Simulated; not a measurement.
# V2O5: a trial structure relaxed, part 2 of 2

Where does V2O5 go from the start given, structure reported for this formula (Pmn2_1, No. 31)?

DFT r2SCAN, scalar-relativistic, plane waves, PAW.

## (4) The relaxation

Contents of input.yaml:

```yaml
crystal:
  lattice:
    - [3.5419742642, 0.0, 0.0]
    - [0.0, 11.5128542686, 0.0]
    - [0.0, 0.0, 4.3775598172]
  atoms:
    - { symbol: V, position: [0.0, 0.8515867849, 0.1124304255] }
    - { symbol: V, position: [0.5, 0.6484132151, 0.8875695745] }
    - { symbol: V, position: [0.0, 0.1484132151, 0.1124304255] }
    - { symbol: V, position: [0.5, 0.3515867849, 0.8875695745] }
    - { symbol: O, position: [0.0, 0.0, 0.0045296133] }
    - { symbol: O, position: [0.5, 0.5, 0.9954703867] }
    - { symbol: O, position: [0.0, 0.8538707777, 0.471738963] }
    - { symbol: O, position: [0.5, 0.6461292223, 0.528261037] }
    - { symbol: O, position: [0.0, 0.1461292223, 0.471738963] }
    - { symbol: O, position: [0.5, 0.3538707777, 0.528261037] }
    - { symbol: O, position: [0.5, 0.8186138547, 0.0053849104] }
    - { symbol: O, position: [0.0, 0.6813861453, 0.9946150896] }
    - { symbol: O, position: [0.5, 0.1813861453, 0.0053849104] }
    - { symbol: O, position: [0.0, 0.3186138547, 0.9946150896] }
basis:
  ecutwfc: 500
kpoints:
  mp_grid: { grid: [8, 4, 6] }
hamiltonian:
  xc: r2scan
scf:
  occupations: { method: gaussian, width: 0.02 }
output:
  forces: true
  stress: true
  eigenvalues: true
relax:
  adjacent_minimum: "off"
  f_tol: 0.01
  max_steps: 80
  cell: { stress_tol: 0.05 }
```

On the command line:

```
> dft run input.yaml --threads 1 --pin off --max-ram 3072MiB --backend cpu --events-out ev --progress --plain --runs-dir out
```

Log:

```text
Warning: RAYON_NUM_THREADS=1 ignored (pool sized by the plan → 1); use --threads N
Engine: dft, aarch64-unknown-linux-gnu
Pseudopotentials: kind: paw
Pseudopotential: V, paw, valence charge 13, recommended cutoff 500 eV (meta_gga), V.paw
Pseudopotential: O, paw, valence charge 6, recommended cutoff 500 eV (meta_gga), O.paw
Functional definition: r2SCAN
  parameter k0 = 0.174
  parameter k1 = 0.065
  parameter a1 = 4.9479
  exchange = r2scan_x(k0 = k0, k1 = k1, a1 = a1)
  correlation = r2scan_c
Crystal: 14 atoms, lattice volume = 178.509 Å³
Basis set: ecut = 500 eV, 4527 PW (Γ), exchange–correlation on 108×360×128 points (64 copies of the dense FFT grid, shifted against one another)
Bands: 70, of which v1, the nominal top of the filled ones, is band 56 counted from 1 (55 counted from 0)
Symmetry: 8 space group operations
Space group: Pmmn (ITA 59), of the structure as read, at distance tolerance 5.6e-5 Å
k-points: 60 of 192
Non-local potential: V, projectors of the file, l = 0: 3, l = 1: 2, l = 2: 3, l = 3: 1
Non-local potential: O, projectors of the file, l = 0: 2, l = 1: 2, l = 2: 1
PAW form: soft (Blöchl's): semilocal exchange-correlation on the pseudo side does not see the compensation charge
PAW frozen core: V, regenerated for the run's functional (the file was generated under x = pbe(κ = 0.804, μ = 0.2195149727645171), c = pbe(β = 0.06672455060314922))
PAW frozen core: O, regenerated for the run's functional (the file was generated under x = pbe(κ = 0.804, μ = 0.2195149727645171), c = pbe(β = 0.06672455060314922))
PAW one-centre angular grid: V, 590 points (default); XC on 160 Gauss nodes
PAW one-centre angular grid: O, 302 points (default); XC on 160 Gauss nodes
Initial density: superposition of atomic densities (neutral atoms: chi_scale 0, normalization atom), corrected by the library's trained network
Initial wavefunctions: pseudopotential atomic-orbital guess
Functional: x = r2scan, c = r2scan; τ floored in thin density (d = 2e-4 eV/Å³)
SCF iter   1: F=—  HF=-17362.756765 eV  |F-HF|=—  |Δ(HF+E_count)|=         —  Δρ=3.80e-2  dr2=3.14e0  dr2_τ=1.12e0  ethr=1.77e-3  ⟨swp⟩=5.4  Hψ=14602  notcnv=0  defer=183
preconditioner: auto → Resta (q_TF=auto, 2.524 Å⁻¹)  ε∞=6.4  [insulator: Δε(μ)=2.784 eV  Ē_g=10.691 eV  σ=0.020 eV  W_gap=1.00  n_scr=48 (ndim 8)  ℏωp=24.9 eV  f_vac=0.165  D(μ)=0.00/eV (n_scr^D=0)  ε∞_Penn≈6.4]
SCF iter   2: F=—  HF=-17362.980244 eV  |F-HF|=—  |Δ(HF+E_count)|=   2.23e-1  Δρ=4.37e-2  dr2=3.22e0  dr2_τ=3.59e-1  ethr=1.77e-3  ⟨swp⟩=2.7  Hψ=8306  notcnv=0  defer=472
SCF iter   3: F=—  HF=-17362.609974 eV  |F-HF|=—  |Δ(HF+E_count)|=   3.70e-1  Δρ=5.96e-3  dr2=3.01e-2  dr2_τ=3.58e-3  ethr=1.77e-3  ⟨swp⟩=2.0  Hψ=5897  notcnv=0  defer=472
SCF iter   4: F=—  HF=-17362.618049 eV  |F-HF|=—  |Δ(HF+E_count)|=   8.07e-3  Δρ=5.67e-3  dr2=5.74e-2  dr2_τ=4.95e-3  ethr=2.69e-5  ⟨swp⟩=2.5  Hψ=6571  notcnv=0  defer=472
SCF iter   5: F=—  HF=-17362.612591 eV  |F-HF|=—  |Δ(HF+E_count)|=   5.46e-3  Δρ=2.25e-3  dr2=9.43e-3  dr2_τ=4.87e-4  ethr=2.69e-5  ⟨swp⟩=2.0  Hψ=5356  notcnv=0  defer=475
SCF iter   6: F=—  HF=-17362.611747 eV  |F-HF|=—  |Δ(HF+E_count)|=   8.43e-4  Δρ=7.96e-4  dr2=1.50e-3  dr2_τ=6.53e-5  ethr=8.42e-6  ⟨swp⟩=2.0  Hψ=5683  notcnv=0  defer=473
SCF iter   7: F=—  HF=-17362.611657 eV  |F-HF|=—  |Δ(HF+E_count)|=   9.10e-5  Δρ=4.51e-4  dr2=4.78e-4  dr2_τ=1.70e-5  ethr=1.34e-6  ⟨swp⟩=2.1  Hψ=4737  notcnv=0  defer=473
SCF iter   8: F=—  HF=-17362.611608 eV  |F-HF|=—  |Δ(HF+E_count)|=   4.89e-5  Δρ=7.21e-5  dr2=1.41e-5  dr2_τ=5.47e-7  ethr=4.26e-7  ⟨swp⟩=2.0  Hψ=5081  notcnv=0  defer=473
SCF iter   9: F=—  HF=-17362.611484 eV  |F-HF|=—  |Δ(HF+E_count)|=   1.24e-4  Δρ=2.19e-5  dr2=1.26e-6  dr2_τ=3.07e-8  ethr=1.26e-8  ⟨swp⟩=2.0  Hψ=5013  notcnv=0  defer=473
SCF iter  10: F=-17362.611484 eV  HF=-17362.611484 eV  |F-HF|=7.54e-8  |Δ(HF+E_count)|=   4.27e-7  Δρ=4.46e-6  dr2=5.18e-8  dr2_τ=2.49e-9  ethr=8.93e-11  ⟨swp⟩=8.2  Hψ=19226  notcnv=0
SCF 1 converged in 10 iterations: F = -17362.611484 eV  dr2 = 5.18e-8
relax step   1: F+E_penalty+E_count = -17362.61148402 eV  Δ(F+E_penalty+E_count) = +0.000e0 eV  max|allowed force component| = 2.162e-2 eV/Å  Δτ_max = 0.0000 Å  P = +0.024 GPa  Ω = 178.509 Å³  (10 SCF iters, dr2 threshold 1.00e-7 eV, accepted)
Crystal: 14 atoms, lattice volume = 178.417 Å³
Initial density: handed on by an earlier stage of this run
Initial wavefunctions: those handed on with the density
iter 1 solved again at ethr=2.52e-7 eV; its pass at ethr=3.10e-3 eV (dr2=2.83e-4 eV) is discarded
SCF iter   1: F=—  HF=-17362.611534 eV  |F-HF|=—  |Δ(HF+E_count)|=         —  Δρ=4.56e-4  dr2=2.57e-4  dr2_τ=1.30e-3  ethr=2.52e-7  ⟨swp⟩=2.1  Hψ=14486  notcnv=0
preconditioner: auto → Resta (q_TF=auto, 2.525 Å⁻¹)  ε∞=6.9  [insulator: Δε(μ)=2.206 eV  Ē_g=10.265 eV  σ=0.020 eV  W_gap=1.00  n_scr=48 (ndim 8)  ℏωp=24.9 eV  f_vac=0.164  D(μ)=0.00/eV (n_scr^D=0)  ε∞_Penn≈6.9]
SCF iter   2: F=—  HF=-17362.611743 eV  |F-HF|=—  |Δ(HF+E_count)|=   2.09e-4  Δρ=3.05e-4  dr2=1.28e-4  dr2_τ=2.23e-5  ethr=2.29e-7  ⟨swp⟩=2.0  Hψ=7168  notcnv=0
SCF iter   3: F=—  HF=-17362.611734 eV  |F-HF|=—  |Δ(HF+E_count)|=   9.10e-6  Δρ=1.46e-4  dr2=1.95e-5  dr2_τ=2.08e-6  ethr=1.15e-7  ⟨swp⟩=2.0  Hψ=5317  notcnv=0
SCF iter   4: F=—  HF=-17362.611609 eV  |F-HF|=—  |Δ(HF+E_count)|=   1.25e-4  Δρ=6.01e-5  dr2=2.77e-6  dr2_τ=5.93e-7  ethr=1.74e-8  ⟨swp⟩=2.1  Hψ=5249  notcnv=0
SCF iter   5: F=—  HF=-17362.611609 eV  |F-HF|=—  |Δ(HF+E_count)|=   8.12e-7  Δρ=1.27e-5  dr2=1.93e-7  dr2_τ=2.74e-8  ethr=2.47e-9  ⟨swp⟩=2.5  Hψ=7230  notcnv=0
SCF iter   6: F=-17362.611609 eV  HF=-17362.611609 eV  |F-HF|=1.07e-8  |Δ(HF+E_count)|=   1.22e-7  Δρ=4.43e-6  dr2=3.50e-8  dr2_τ=3.11e-9  ethr=3.14e-11  ⟨swp⟩=7.2  Hψ=16751  notcnv=0
SCF 2 converged in 6 iterations: F = -17362.611609 eV  dr2 = 3.50e-8
relax step   2: F+E_penalty+E_count = -17362.61160949 eV  Δ(F+E_penalty+E_count) = -1.255e-4 eV  max|allowed force component| = 5.172e-3 eV/Å  Δτ_max = 0.0021 Å  P = +0.015 GPa  Ω = 178.417 Å³  energy of the carried Pulay correction = +6.066e-5 eV  (6 SCF iters, dr2 threshold 3.51e-8 eV, accepted)
Crystal: 14 atoms, lattice volume = 178.415 Å³
iter 1 solved again at ethr=5.57e-8 eV; its pass at ethr=3.10e-3 eV (dr2=6.24e-5 eV) is discarded
SCF iter   1: F=—  HF=-17362.611693 eV  |F-HF|=—  |Δ(HF+E_count)|=         —  Δρ=2.20e-4  dr2=5.76e-5  dr2_τ=3.91e-4  ethr=5.57e-8  ⟨swp⟩=2.2  Hψ=14513  notcnv=0
preconditioner: auto → Resta (q_TF=auto, 2.525 Å⁻¹)  ε∞=6.9  [insulator: Δε(μ)=2.204 eV  Ē_g=10.264 eV  σ=0.020 eV  W_gap=1.00  n_scr=48 (ndim 8)  ℏωp=24.9 eV  f_vac=0.164  D(μ)=0.00/eV (n_scr^D=0)  ε∞_Penn≈6.9]
SCF iter   2: F=—  HF=-17362.611764 eV  |F-HF|=—  |Δ(HF+E_count)|=   7.11e-5  Δρ=1.38e-4  dr2=2.38e-5  dr2_τ=4.41e-6  ethr=5.15e-8  ⟨swp⟩=2.0  Hψ=7555  notcnv=0
SCF iter   3: F=—  HF=-17362.611753 eV  |F-HF|=—  |Δ(HF+E_count)|=   1.08e-5  Δρ=7.58e-5  dr2=6.68e-6  dr2_τ=6.40e-7  ethr=2.12e-8  ⟨swp⟩=2.0  Hψ=5392  notcnv=0
SCF iter   4: F=—  HF=-17362.611632 eV  |F-HF|=—  |Δ(HF+E_count)|=   1.21e-4  Δρ=3.57e-5  dr2=1.28e-6  dr2_τ=1.84e-7  ethr=5.96e-9  ⟨swp⟩=2.1  Hψ=5067  notcnv=0
SCF iter   5: F=—  HF=-17362.611632 eV  |F-HF|=—  |Δ(HF+E_count)|=   1.38e-7  Δρ=7.95e-6  dr2=8.63e-8  dr2_τ=1.05e-8  ethr=1.14e-9  ⟨swp⟩=2.2  Hψ=6415  notcnv=0
SCF iter   6: F=—  HF=-17362.611632 eV  |F-HF|=—  |Δ(HF+E_count)|=   4.32e-8  Δρ=2.97e-6  dr2=1.58e-8  dr2_τ=1.20e-9  ethr=7.71e-11  ⟨swp⟩=2.2  Hψ=6417  notcnv=0
SCF iter   7: F=-17362.611632 eV  HF=-17362.611632 eV  |F-HF|=1.82e-9  |Δ(HF+E_count)|=   8.49e-9  Δρ=1.45e-6  dr2=3.95e-9  dr2_τ=4.58e-10  ethr=9.92e-12  ⟨swp⟩=6.4  Hψ=15116  notcnv=0
SCF 3 converged in 7 iterations: F = -17362.611632 eV  dr2 = 3.95e-9
relax step   3: F+E_penalty+E_count = -17362.61163182 eV  Δ(F+E_penalty+E_count) = -2.234e-5 eV  max|allowed force component| = 3.492e-3 eV/Å  Δτ_max = 0.0012 Å  P = -0.005 GPa  Ω = 178.415 Å³  energy of the carried Pulay correction = +6.230e-5 eV  (7 SCF iters, dr2 threshold 1.11e-8 eV, accepted)
Initial wavefunctions: pseudopotential atomic-orbital guess (no wavefunctions were taken with the density)
iter 1 solved again at ethr=5.40e-8 eV; its pass at ethr=3.10e-3 eV (dr2=6.05e-5 eV) is discarded
SCF iter   1: F=—  HF=-17362.611697 eV  |F-HF|=—  |Δ(HF+E_count)|=         —  Δρ=8.20e-6  dr2=8.29e-9  dr2_τ=8.69e-9  ethr=5.40e-8  ⟨swp⟩=3.8  Hψ=26394  notcnv=0
eigensolver tolerance schedule: the retry pair's looser diagonalisation over-reported the residual by 7303.59 of it (diagonalisation noise at 0.15 of the residual, at the tolerance the schedule requests for it); recorded, not acted on — ethr = c·dr2/N_el stays at c = 1.0e-1
preconditioner: auto → Resta (q_TF=auto, 2.525 Å⁻¹)  ε∞=6.9  [insulator: Δε(μ)=2.203 eV  Ē_g=10.263 eV  σ=0.020 eV  W_gap=1.00  n_scr=48 (ndim 8)  ℏωp=24.9 eV  f_vac=0.164  D(μ)=0.00/eV (n_scr^D=0)  ε∞_Penn≈6.9]
SCF iter   2: F=—  HF=-17362.611575 eV  |F-HF|=—  |Δ(HF+E_count)|=   1.22e-4  Δρ=4.37e-6  dr2=4.86e-9  dr2_τ=1.34e-8  ethr=7.40e-12  ⟨swp⟩=3.0  Hψ=7962  notcnv=0
SCF iter   3: F=—  HF=-17362.611575 eV  |F-HF|=—  |Δ(HF+E_count)|=   3.16e-8  Δρ=2.46e-6  dr2=2.20e-9  dr2_τ=4.21e-9  ethr=4.33e-12  ⟨swp⟩=2.0  Hψ=5727  notcnv=0
SCF iter   4: F=—  HF=-17362.611575 eV  |F-HF|=—  |Δ(HF+E_count)|=   1.17e-8  Δρ=1.10e-6  dr2=5.28e-10  dr2_τ=8.14e-10  ethr=1.96e-12  ⟨swp⟩=2.0  Hψ=5280  notcnv=0
SCF iter   5: F=—  HF=-17362.611575 eV  |F-HF|=—  |Δ(HF+E_count)|=   2.50e-9  Δρ=2.33e-7  dr2=1.58e-10  dr2_τ=7.56e-12  ethr=1.00e-12  ⟨swp⟩=2.2  Hψ=5156  notcnv=0
SCF iter   6: F=-17362.611575 eV  HF=-17362.611575 eV  |F-HF|=0.00e0  |Δ(HF+E_count)|=  5.46e-11  Δρ=1.13e-7  dr2=3.00e-11  dr2_τ=4.56e-12  ethr=1.00e-12  ⟨swp⟩=4.0  Hψ=11886  notcnv=0
SCF 4 converged in 6 iterations: F = -17362.611575 eV  dr2 = 3.00e-11
relax step   4: F+E_penalty+E_count = -17362.61157510 eV  Δ(F+E_penalty+E_count) = +5.672e-5 eV  max|allowed force component| = 3.468e-3 eV/Å  Δτ_max = 0.0000 Å  P = -0.005 GPa  Ω = 178.415 Å³  stress off target by 2.70e-2 GPa  SCF on the basis re-selected at this cell (its energy is not comparable with the rows above)  (6 SCF iters)
basis re-selected at this cell: Δ(F+E_penalty+E_count) = +5.672e-5 eV, ΔP = +0.000 GPa vs the last step (what re-selecting the basis moved, of the pressure what is left beyond the Pulay correction that the steps carried, after the strain that the cell walked since its last selection, with what the two solves' SCF thresholds leave and, on support functions, any second-order correction that the steps lacked; it is no measure of the basis error at this ecutwfc). This SCF's stress stands 2.70e-2 GPa from its target on what of the cell is left free (relax.cell.stress_tol is 5.00e-2 GPa) and its largest allowed force component is 3.47e-3 eV/Å (relax.f_tol is 1.00e-2 eV/Å): within both
SCF converged after 6 iterations
Free energy (F): -17362.611575 eV
Harris-Foulkes:  -17362.611575 eV  (|F-HF|=0.00e0)
Internal energy: -17362.611575 eV  (E = F + TS)
E sigma→0 (E₀):  -17362.611575 eV
Fermi energy:    4.914065 eV
--- Per-component energies (eV) ---
  E_band       = -1536.980296
  E_kinetic    = 3097.636542
  E_local      = -11224.624059  (includes V_loc(G=0)·N_el)
  E_nonlocal   = 266.606619
  E_hartree    = 4578.148820
  E_xc         = -1236.334889
  E_vxc        = -1791.488863  (∫ρ·V_xc dr)
  E_paw        = -6068.289864  (= ΣΔE_a)
  E_vpaw       = -1161.206336  (= ΣTr[D̂ρ^β])
  E_aug_tail   = 0.010867  (compensation charges beyond the density's cutoff)
  E_vtau       = 119.787417  (kinetic-family band-sum trace: ∫τ·v_τ [+ j·A + Jᵃ·Aᵃ] dr)
  E_ewald      = -6774.383077
  E_core_change = -1.382533  (= ΣΔE_core)
  E_smearing   = -0.000000  (= −TS)
  E_closure    = -0.000000  (closes the sum)
  Σ components = -17362.611575   (vs F -17362.611575, Δ=0.00e0)
--- Forces (eV/Å), atoms counted from 1 ---
  atom   1  V      0.00000000     0.00263303    -0.00279664
  atom   2  V      0.00000000    -0.00263303     0.00279664
  atom   3  V      0.00000000    -0.00263303    -0.00279664
  atom   4  V      0.00000000     0.00263303     0.00279664
  atom   5  O      0.00000000     0.00000000     0.00346810
  atom   6  O      0.00000000     0.00000000    -0.00346810
  atom   7  O      0.00000000     0.00024059     0.00018965
  atom   8  O      0.00000000    -0.00024059    -0.00018965
  atom   9  O      0.00000000    -0.00024059     0.00018965
  atom  10  O      0.00000000     0.00024059    -0.00018965
  atom  11  O      0.00000000     0.00168317     0.00103648
  atom  12  O      0.00000000    -0.00168317    -0.00103648
  atom  13  O      0.00000000    -0.00168317     0.00103648
  atom  14  O      0.00000000     0.00168317    -0.00103648
  max |Σ_I F_I| component: 1.30e-18 eV/Å
--- Stress (GPa, compression-positive) ---
       -0.027034       0.000000       0.000000
        0.000000       0.007783       0.000000
        0.000000       0.000000       0.003291
  P = ⅓ Tr σ = -0.0053 GPa (-0.053 kbar)
--- Band table (eV; the first three rows and the last of 60) ---
  k-point 0: bands = ["-62.6532", "-62.6513", "-62.6409", "-62.6390", "-35.5866", "-35.5842", "-35.5774", "-35.5723", "-35.4305", "-35.3705", "-35.3409", "-35.3048", "-35.3021", "-35.2829", "-35.2660", "-35.2632", "-14.8402", "-14.7118", "-13.7092", "-13.6231", "-13.5389", "-13.4461", "-13.0787", "-13.0689", "-12.9172", "-12.8861", "-0.7104", "-0.6874", "-0.6735", "-0.5406", "-0.3963", "0.1409", "0.8298", "0.8306", "1.0603", "1.0668", "1.4151", "1.4535", "1.5693", "1.6359", "1.6594", "1.7708", "1.8135", "1.8799", "2.0060", "2.0061", "2.1150", "2.2921", "2.2951", "2.7505", "2.8037", "2.8296", "2.8932", "3.0894", "3.1391", "3.2314", "6.0156", "6.1825", "7.4685", "7.5477", "7.5697", "7.7144", "7.9539", "8.2103", "8.3924", "8.7902", "8.8097", "8.9659", "9.0595", "9.3336"]
  k-point 1: bands = ["-62.6532", "-62.6513", "-62.6409", "-62.6390", "-35.5875", "-35.5851", "-35.5788", "-35.5737", "-35.4303", "-35.3704", "-35.3409", "-35.3048", "-35.3020", "-35.2829", "-35.2660", "-35.2632", "-14.8137", "-14.6890", "-13.6845", "-13.6126", "-13.5367", "-13.4391", "-13.0709", "-13.0700", "-12.8940", "-12.8803", "-0.7237", "-0.7060", "-0.6921", "-0.5571", "-0.4365", "0.1001", "0.2785", "0.6088", "0.6194", "0.7265", "1.2679", "1.3176", "1.3373", "1.5500", "1.7136", "1.8845", "1.9505", "2.0267", "2.1094", "2.1303", "2.2412", "2.3581", "2.5668", "2.8228", "2.8376", "2.8707", "2.9191", "3.1378", "3.2748", "3.3050", "6.0469", "6.2175", "7.4873", "7.5874", "7.5926", "7.7406", "7.9718", "8.2917", "8.3690", "8.8010", "8.8179", "8.9745", "9.0730", "9.4109"]
  k-point 2: bands = ["-62.6532", "-62.6513", "-62.6409", "-62.6389", "-35.5892", "-35.5867", "-35.5818", "-35.5766", "-35.4300", "-35.3701", "-35.3409", "-35.3046", "-35.3018", "-35.2829", "-35.2659", "-35.2631", "-14.7601", "-14.6434", "-13.6373", "-13.5931", "-13.5311", "-13.4237", "-13.0751", "-13.0520", "-12.8679", "-12.8450", "-0.7523", "-0.7424", "-0.7284", "-0.5924", "-0.5811", "-0.3355", "-0.0026", "0.1465", "0.2011", "0.3151", "0.7878", "1.0678", "1.1288", "1.4902", "1.5481", "1.8688", "2.0464", "2.0869", "2.2721", "2.2992", "2.4548", "2.5574", "2.8491", "2.8507", "2.8857", "3.0014", "3.0252", "3.3447", "3.4034", "3.5756", "6.1142", "6.2833", "7.5328", "7.6133", "7.6541", "7.8098", "7.9747", "8.3082", "8.4165", "8.8245", "8.8373", "8.9919", "9.1009", "9.4615"]
  k-point 59: bands = ["-62.6447", "-62.6447", "-62.6428", "-62.6428", "-35.5812", "-35.5812", "-35.5780", "-35.5780", "-35.4184", "-35.4184", "-35.3894", "-35.3894", "-35.3164", "-35.3164", "-35.2891", "-35.2891", "-13.7596", "-13.7596", "-13.6290", "-13.6290", "-13.3493", "-13.3493", "-12.9189", "-12.9189", "-12.8831", "-12.8831", "-0.9194", "-0.9194", "-0.7445", "-0.7445", "-0.4610", "-0.4610", "0.0290", "0.0290", "0.0904", "0.0904", "0.1217", "0.1217", "0.7037", "0.7037", "0.9111", "0.9111", "1.0706", "1.0706", "1.6705", "1.6705", "2.0942", "2.0942", "3.0687", "3.0687", "3.4049", "3.4049", "3.7860", "3.7860", "3.7905", "3.7905", "6.5902", "6.5902", "7.2758", "7.2758", "7.9214", "7.9214", "8.0359", "8.0359", "8.2569", "8.2569", "8.4350", "8.4350", "9.4659", "9.4659"]
--- Relaxed structure (3 steps of the walk, 3 accepted, 1 SCFs on fresh bases) ---
  F+E_penalty+E_count = -17362.61157510 eV   max|allowed force component| = 3.468e-3 eV/Å   (the final SCF, on the basis selected at the relaxed cell)
  cell:  # Å, volume = 178.4149 Å³
    - [3.5415077482463677, 0.0, 0.0]
    - [0.0, 11.516822898346788, 0.0]
    - [0.0, 0.0, 4.374316768668339]
  atoms:
    - { symbol: V, position: [-4.551434928719564e-38, 0.8515873192436305, 0.11288729276486154] }
    - { symbol: V, position: [0.5, 0.6484126807563694, 0.8871127072351384] }
    - { symbol: V, position: [-4.551434928719564e-38, 0.14841268075636926, 0.11288729276486154] }
    - { symbol: V, position: [0.5, 0.3515873192436307, 0.8871127072351384] }
    - { symbol: O, position: [-4.551434928719564e-38, -4.2041601127755396e-23, 0.005118696103802467] }
    - { symbol: O, position: [0.5, 0.5, 0.9948813038961974] }
    - { symbol: O, position: [5.916865407335433e-37, 0.8538669156255542, 0.4724259205892368] }
    - { symbol: O, position: [0.5, 0.6461330843744456, 0.5275740794107632] }
    - { symbol: O, position: [-4.551434928719564e-38, 0.14613308437444564, 0.4724259205892368] }
    - { symbol: O, position: [0.5, 0.3538669156255544, 0.5275740794107632] }
    - { symbol: O, position: [0.5, 0.8186078941761129, 0.005560327398308415] }
    - { symbol: O, position: [-4.551434928719564e-38, 0.681392105823887, 0.9944396726016915] }
    - { symbol: O, position: [0.5, 0.18139210582388715, 0.005560327398308415] }
    - { symbol: O, position: [-4.551434928719564e-38, 0.31860789417611285, 0.9944396726016915] }
```

Wall time 6.1 min (1 thread of Arm Neoverse V2, shared host); peak memory 1.1 GiB.

The steps of the relaxation:

```
step  E - E(step 1) (eV/cell)  largest force component (eV/Å)  pressure (GPa)  volume (Å³)
   1                   0.0000                          0.0216            0.02       178.51
   2                  -0.0001                          0.0052            0.01       178.42
   3                  -0.0001                          0.0035           -0.01       178.41
   4                  -0.0001                          0.0035           -0.01       178.41
```

Step 1 is the start. Step 4 repeats the geometry before it on a plane-wave basis chosen anew for that cell, so its energy need not be comparable with the rows above.

|  | before | after | change |
| --- | --- | --- | --- |
| a (Å) | 3.542 | 3.542 | 0.0 % |
| b (Å) | 11.513 | 11.517 | 0.0 % |
| c (Å) | 4.378 | 4.374 | -0.1 % |
| volume (Å³/atom) | 12.75 | 12.74 | -0.1 % |
| shortest distance (Å) | 1.573 | 1.573 | 0.0 % |
| space group (0.01 Å) | Pmmn | Pmmn | same |

The run keeps the 8 symmetry operations of the start, so it could not have lowered the symmetry.

## (5) Results

What follows sums up all 2 parts. Changes of volume or cell count from the first structure of part 1.

Formation energies count from the elements, computed with the same settings in runs not shown here.

```
                          quantity                                                                       value
                              cell  a = 3.542 Å, b = 11.517 Å, c = 4.374 Å, α = 90.00°, β = 90.00°, γ = 90.00°
                       space group                                                               Pmmn (No. 59)
                            volume                                                               12.74 Å³/atom
                   gap on the mesh                                                                     2.20 eV
formation energy from the elements                                                              -2.465 eV/atom
```

In words: The structure ended in another space group than at the start: Pmn2_1 to Pmmn. With -2.47 eV/atom it lies under the elements, which doesn't yet make it stable against other compounds of them.

These are semilocal Kohn-Sham gaps, which aren't the measured quantity. Such gaps usually fall short of the measured ones.
